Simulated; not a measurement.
# BaNaSbWO6: normal modes, part 3 of 3

Aim: for BaNaSbWO6, relax the cell and compute the harmonic modes.

DFT PBEsol, scalar-relativistic, plane waves, PAW. The steps go on from the part before.

### 5 Zero of the scan

Input file input.yaml:

```yaml
crystal:
  lattice:
    - [0.0, 4.1689242601, 4.1689242601]
    - [4.1689242601, 0.0, 4.1689242601]
    - [4.1689242601, 4.1689242601, 0.0]
  atoms:
    - { symbol: Na, position: [0.75, 0.75, 0.75] }
    - { symbol: Ba, position: [0.25, 0.25, 0.25] }
    - { symbol: Sb, position: [0.0, 0.0, 0.0] }
    - { symbol: W, position: [0.5, 0.5, 0.5] }
    - { symbol: O, position: [0.7301913174, 0.2698086826, 0.2698086826] }
    - { symbol: O, position: [0.2698086826, 0.7301913174, 0.7301913174] }
    - { symbol: O, position: [0.7301913174, 0.7301913174, 0.2698086826] }
    - { symbol: O, position: [0.2698086826, 0.2698086826, 0.7301913174] }
    - { symbol: O, position: [0.2698086826, 0.7301913174, 0.2698086826] }
    - { symbol: O, position: [0.7301913174, 0.2698086826, 0.7301913174] }
basis:
  ecutwfc: 420
kpoints:
  mp_grid: { grid: [6, 6, 6] }
hamiltonian:
  xc: pbesol
scf:
  occupations: { method: gaussian, width: 0.05 }
output:
  forces: true
  stress: true
  eigenvalues: true
```

Run with:

```
$ dft run input.yaml --threads 2 --pin off --max-ram 5120MiB --backend cpu --events-out ev --progress --plain --runs-dir out
```

Output:

```text
Warning: RAYON_NUM_THREADS=2 ignored (pool sized by the plan → 2); use --threads N
Engine: dft, aarch64-unknown-linux-gnu
Pseudopotentials: kind: paw
Pseudopotential: Na, paw, valence charge 9, recommended cutoff 420 eV (normal), Na.paw
Pseudopotential: Ba, paw, valence charge 10, recommended cutoff 420 eV (normal), Ba.paw
Pseudopotential: Sb, paw, valence charge 15, recommended cutoff 420 eV (normal), Sb.paw
Pseudopotential: W, paw, valence charge 14, recommended cutoff 420 eV (normal), W.paw
Pseudopotential: O, paw, valence charge 6, recommended cutoff 420 eV (normal), O.paw
Functional definition: PBEsol
  exchange = pbesol_x
  correlation = pbesol_c
Crystal: 10 atoms, lattice volume = 144.911 Å³
Basis set: ecut = 420 eV, 2741 PW (Γ), exchange–correlation on 80×80×80 points (8 copies of the dense FFT grid, shifted against one another)
Bands: 52, of which v1, the nominal top of the filled ones, is band 42 counted from 1 (41 counted from 0)
Symmetry: 24 space group operations
Space group: F-43m (ITA 216), of the structure as read, at distance tolerance 5.3e-5 Å
k-points: 16 of 216 (time reversal used)
Non-local potential: Na, projectors of the file, l = 0: 3, l = 1: 2, l = 2: 1
Non-local potential: Ba, projectors of the file, l = 0: 3, l = 1: 2, l = 2: 2, l = 3: 2
Non-local potential: Sb, projectors of the file, l = 0: 2, l = 1: 2, l = 2: 2, l = 3: 2
Non-local potential: W, projectors of the file, l = 0: 3, l = 1: 2, l = 2: 2, l = 3: 1
Non-local potential: O, projectors of the file, l = 0: 2, l = 1: 2, l = 2: 1
PAW form: soft (Blöchl's): semilocal exchange-correlation on the pseudo side does not see the compensation charge
PAW frozen core: Na, regenerated for the run's functional, and the local potential with it (the file was generated under x = pbe(κ = 0.804, μ = 0.2195149727645171), c = pbe(β = 0.06672455060314922))
PAW frozen core: Ba, regenerated for the run's functional, and the local potential with it (the file was generated under x = pbe(κ = 0.804, μ = 0.2195149727645171), c = pbe(β = 0.06672455060314922))
PAW frozen core: Sb, regenerated for the run's functional, and the local potential with it (the file was generated under x = pbe(κ = 0.804, μ = 0.2195149727645171), c = pbe(β = 0.06672455060314922))
PAW frozen core: W, regenerated for the run's functional, and the local potential with it (the file was generated under x = pbe(κ = 0.804, μ = 0.2195149727645171), c = pbe(β = 0.06672455060314922))
PAW frozen core: O, regenerated for the run's functional, and the local potential with it (the file was generated under x = pbe(κ = 0.804, μ = 0.2195149727645171), c = pbe(β = 0.06672455060314922))
PAW one-centre angular grid: Na, 110 points (default); XC on 64 Gauss nodes
PAW one-centre angular grid: Ba, 194 points (default); XC on 64 Gauss nodes
PAW one-centre angular grid: Sb, 590 points (default); XC on 64 Gauss nodes
PAW one-centre angular grid: W, 590 points (default); XC on 64 Gauss nodes
PAW one-centre angular grid: O, 110 points (default); XC on 64 Gauss nodes
Initial density: superposition of atomic densities (neutral atoms: chi_scale 0, normalization atom), corrected by the library's trained network
Initial wavefunctions: pseudopotential atomic-orbital guess
Functional: x = pbesol(κ = 0.804, μ = 0.12345679012345678), c = pbesol(β = 0.046)
SCF iter   1: F=—  HF=-27373.631183 eV  |F-HF|=—  |Δ(HF+E_count)|=         —  Δρ=1.20e-2  dr2=2.29e-1  ethr=1.77e-3  ⟨swp⟩=7.5  Hψ=3668  notcnv=0  defer=4
preconditioner: auto → Resta (q_TF=auto, 2.491 Å⁻¹)  ε∞=4.3  [insulator: Δε(μ)=0.909 eV  Ē_g=13.443 eV  σ=0.050 eV  W_gap=1.00  n_scr=26 (ndim 8)  ℏωp=24.3 eV  f_vac=0.043  D(μ)=0.00/eV (n_scr^D=0)  ε∞_Penn≈4.3]
SCF iter   2: F=—  HF=-27373.570391 eV  |F-HF|=—  |Δ(HF+E_count)|=   6.08e-2  Δρ=3.08e-3  dr2=1.64e-2  ethr=2.72e-4  ⟨swp⟩=2.9  Hψ=1378  notcnv=0  defer=52
SCF iter   3: F=—  HF=-27373.567664 eV  |F-HF|=—  |Δ(HF+E_count)|=   2.73e-3  Δρ=1.46e-3  dr2=2.59e-3  ethr=1.95e-5  ⟨swp⟩=2.1  Hψ=1495  notcnv=0  defer=36
automatic band count: iteration 3 solves 51 bands in place of 52: the levels show a gap, and the empty bands left out lie too high to hold charge; the band table lists the bands solved (type scf.n_extra_bands for more)
SCF iter   4: F=—  HF=-27373.567279 eV  |F-HF|=—  |Δ(HF+E_count)|=   3.84e-4  Δρ=6.72e-4  dr2=3.27e-4  ethr=3.09e-6  ⟨swp⟩=2.0  Hψ=1074  notcnv=0  defer=36
SCF iter   5: F=—  HF=-27373.567292 eV  |F-HF|=—  |Δ(HF+E_count)|=   1.29e-5  Δρ=7.64e-5  dr2=8.35e-6  ethr=3.89e-7  ⟨swp⟩=2.0  Hψ=1088  notcnv=0  defer=36
SCF iter   6: F=—  HF=-27373.567320 eV  |F-HF|=—  |Δ(HF+E_count)|=   2.75e-5  Δρ=2.21e-5  dr2=9.19e-7  ethr=9.95e-9  ⟨swp⟩=2.0  Hψ=1397  notcnv=0  defer=36
SCF iter   7: F=-27373.567320 eV  HF=-27373.567320 eV  |F-HF|=3.70e-8  |Δ(HF+E_count)|=   9.30e-8  Δρ=4.59e-6  dr2=7.57e-8  ethr=1.19e-10  ⟨swp⟩=8.8  Hψ=4554  notcnv=0
SCF 1 converged in 7 iterations: F = -27373.567320 eV  dr2 = 7.57e-8
SCF converged after 7 iterations
Free energy (F): -27373.567320 eV
Harris-Foulkes:  -27373.567320 eV  (|F-HF|=3.70e-8)
Internal energy: -27373.567320 eV  (E = F + TS)
E sigma→0 (E₀):  -27373.567320 eV
Fermi energy:    10.437049 eV
--- Per-component energies (eV) ---
  E_band       = -626.930667
  E_kinetic    = 1992.989588
  E_local      = -6344.446234  (includes V_loc(G=0)·N_el)
  E_nonlocal   = 825.789089
  E_hartree    = 2442.119810
  E_xc         = -1046.539305
  E_vxc        = -1082.955265  (∫ρ·V_xc dr)
  E_paw        = -19238.115105  (= ΣΔE_a)
  E_vpaw       = -902.565648  (= ΣTr[D̂ρ^β])
  E_aug_tail   = 0.014539  (compensation charges beyond the density's cutoff)
  E_ewald      = -6006.351207
  E_core_change = 0.971504  (= ΣΔE_core)
  E_smearing   = -0.000000  (= −TS)
  E_closure    = 0.000000  (closes the sum)
  Σ components = -27373.567320   (vs F -27373.567320, Δ=0.00e0)
--- Forces (eV/Å), atoms counted from 1 ---
  atom   1  Na    -0.00000000     0.00000000    -0.00000000
  atom   2  Ba     0.00000000    -0.00000000     0.00000000
  atom   3  Sb     0.00000000    -0.00000000    -0.00000000
  atom   4  W     -0.00000000     0.00000000     0.00000000
  atom   5  O      0.00250281     0.00000000     0.00000000
  atom   6  O     -0.00250281    -0.00000000     0.00000000
  atom   7  O      0.00000000    -0.00000000    -0.00250281
  atom   8  O      0.00000000     0.00000000     0.00250281
  atom   9  O     -0.00000000     0.00250281     0.00000000
  atom  10  O      0.00000000    -0.00250281    -0.00000000
  max |Σ_I F_I| component: 4.48e-18 eV/Å
--- Stress (GPa, compression-positive) ---
       -0.011101       0.000000      -0.000000
       -0.000000      -0.011101       0.000000
       -0.000000       0.000000      -0.011101
  P = ⅓ Tr σ = -0.0111 GPa (-0.111 kbar)
--- Band table (eV; the first three rows and the last of 16) ---
  k-point 0: bands = ["-66.2622", "-42.1282", "-30.5396", "-30.5396", "-30.5396", "-19.5093", "-19.5093", "-19.4847", "-19.4847", "-19.4847", "-17.2985", "-14.2018", "-14.2018", "-14.2018", "-9.5502", "-8.5179", "-8.5179", "-8.0857", "-8.0857", "-8.0857", "-2.7684", "-2.7684", "-2.7684", "-0.5920", "3.6685", "3.6685", "3.9313", "3.9313", "3.9313", "4.4101", "4.4101", "4.4101", "6.8195", "6.8195", "6.8195", "7.0555", "7.0555", "7.0555", "7.9062", "7.9062", "7.9062", "8.2268", "11.1627", "11.1627", "11.1627", "12.9744", "13.2231", "13.2231", "13.2231", "13.9893", "13.9893"]
  k-point 1: bands = ["-66.2622", "-42.1282", "-30.5396", "-30.5396", "-30.5396", "-19.5092", "-19.5092", "-19.4848", "-19.4847", "-19.4847", "-17.2956", "-14.2022", "-14.2019", "-14.2019", "-9.5042", "-8.5849", "-8.5849", "-8.2061", "-8.0138", "-8.0138", "-2.7351", "-2.7351", "-2.6515", "-0.3837", "3.1837", "3.1837", "3.7429", "4.0889", "4.0889", "4.1817", "4.8491", "4.8491", "6.5406", "6.6522", "6.6522", "6.8667", "7.0631", "7.0631", "7.7793", "7.7793", "7.8458", "8.8041", "11.1419", "11.2576", "11.2576", "13.0501", "13.1868", "13.1868", "13.6615", "14.2339", "14.2339"]
  k-point 2: bands = ["-66.2622", "-42.1282", "-30.5397", "-30.5396", "-30.5396", "-19.5091", "-19.5091", "-19.4850", "-19.4847", "-19.4847", "-17.2899", "-14.2032", "-14.2020", "-14.2020", "-9.3803", "-8.6835", "-8.6835", "-8.4715", "-7.9054", "-7.9054", "-2.6665", "-2.6665", "-2.4082", "0.1076", "2.7396", "2.7396", "3.0728", "4.0359", "4.1163", "4.1163", "5.5283", "5.5283", "5.8324", "6.3883", "6.3883", "6.9836", "7.0467", "7.0467", "7.5008", "7.5008", "7.7038", "9.6041", "11.0174", "11.3623", "11.3623", "13.1282", "13.1282", "13.5042", "14.4276", "14.6983", "14.6983"]
  k-point 15: bands = ["-66.2622", "-42.1282", "-30.5397", "-30.5397", "-30.5396", "-19.5095", "-19.5091", "-19.4853", "-19.4846", "-19.4846", "-17.2831", "-14.2037", "-14.2029", "-14.2025", "-9.2614", "-8.9988", "-8.6030", "-8.1682", "-8.0825", "-8.0444", "-2.4890", "-2.4463", "-2.3594", "-0.3266", "2.8370", "3.5916", "3.9023", "3.9914", "4.2345", "4.5108", "4.7841", "4.9366", "5.7999", "6.1333", "6.3551", "6.4974", "6.5499", "6.6782", "6.9837", "7.2829", "7.7221", "8.4330", "11.1700", "11.7151", "12.0482", "13.3650", "14.2369", "14.3595", "15.1556", "15.2408", "15.4031"]
```

It took 6 s on 2 threads of Arm Neoverse V2, shared host; peak memory 0.47 GiB.

The reference gives a free energy of -27373.5673 eV, pressure -0.01 GPa, largest force 0.003 eV/Å and gap on the mesh 0.88 eV.

### 6 Harmonic modes of this cell

Changes to input.yaml since step 5:

```diff
@@ -25,4 +25,8 @@
 output:
-  forces: true
-  stress: true
   eigenvalues: true
+phonons:
+  method: fd
+  supercell: [1, 1, 1]
+  amplitude: 0.02
+  eigenvectors: true
+  dielectric: false
```

Run with:

```
$ dft run input.yaml --threads 2 --pin off --max-ram 5120MiB --backend cpu --events-out ev --progress --plain --runs-dir out
```

Output (excerpt; [...] marks lines left out):

```text
Warning: RAYON_NUM_THREADS=2 ignored (pool sized by the plan → 2); use --threads N
[...]
[... 5 set-up lines as earlier in the session ...]
[...]
  Γ frequencies (cm⁻¹): -142.68 -142.68 -142.68 -134.87 -134.87 -134.87 0.00 0.00 0.00 60.64 60.64 60.64 75.99 75.99 75.99 92.87 92.87 92.87 241.82 241.82 241.82 356.19 356.19 356.19 375.99 375.99 375.99 546.86 546.86 826.04
  density of states and harmonic sums: on the 13×13×13 q-mesh, interpolated from the force constants of a 1×1×1 supercell (no non-analytic term)
  largest difference from the sums on the solved wave vectors: F 2.25e-1 eV, S 3.47e-4 and C_V 1.22e-4 eV/K
[...]
```

Wall time 2.7 min (2 threads of Arm Neoverse V2, shared host); peak memory 0.88 GiB.

The modes, lowest first (cm⁻¹, without the LO–TO term): 1: 143i, 2: 143i, 3: 143i, 4: 135i, 5: 135i, 6: 135i, 7: 0, 8: 0, 9: 0, 10: 61, 11: 61, 12: 61, 13: 76, 14: 76, 15: 76, 16: 93, 17: 93, 18: 93, 19: 242, 20: 242, 21: 242, 22: 356, 23: 356, 24: 356, 25: 376, 26: 376, 27: 376, 28: 547, 29: 547, 30: 826. Three modes near zero are the rigid translations.

### 7 Summary of results

The summary covers parts 1 to 3. Changes of volume or cell count from the first structure of part 1.

```
                                                               quantity                                                                      value
                                            relaxed cell (conventional)  a = 8.338 Å, b = 8.338 Å, c = 8.338 Å, α = 90.00°, β = 90.00°, γ = 90.00°
                                                   space group (0.01 Å)                                                            F-43m (No. 216)
                                                                 volume                                                              14.49 Å³/atom
formation energy (elements from runs with the same settings, not shown)                                                              -2.07 eV/atom
                                                                  modes                                                   30 from 143i to 826 cm⁻¹
```

**Reading.** The cell shrank by 4.1 % in volume on relaxing. 6 modes are unstable at this geometry, the strongest at 143i cm⁻¹. Spin-orbit coupling is left out, which matters for the bands of Sb, W.
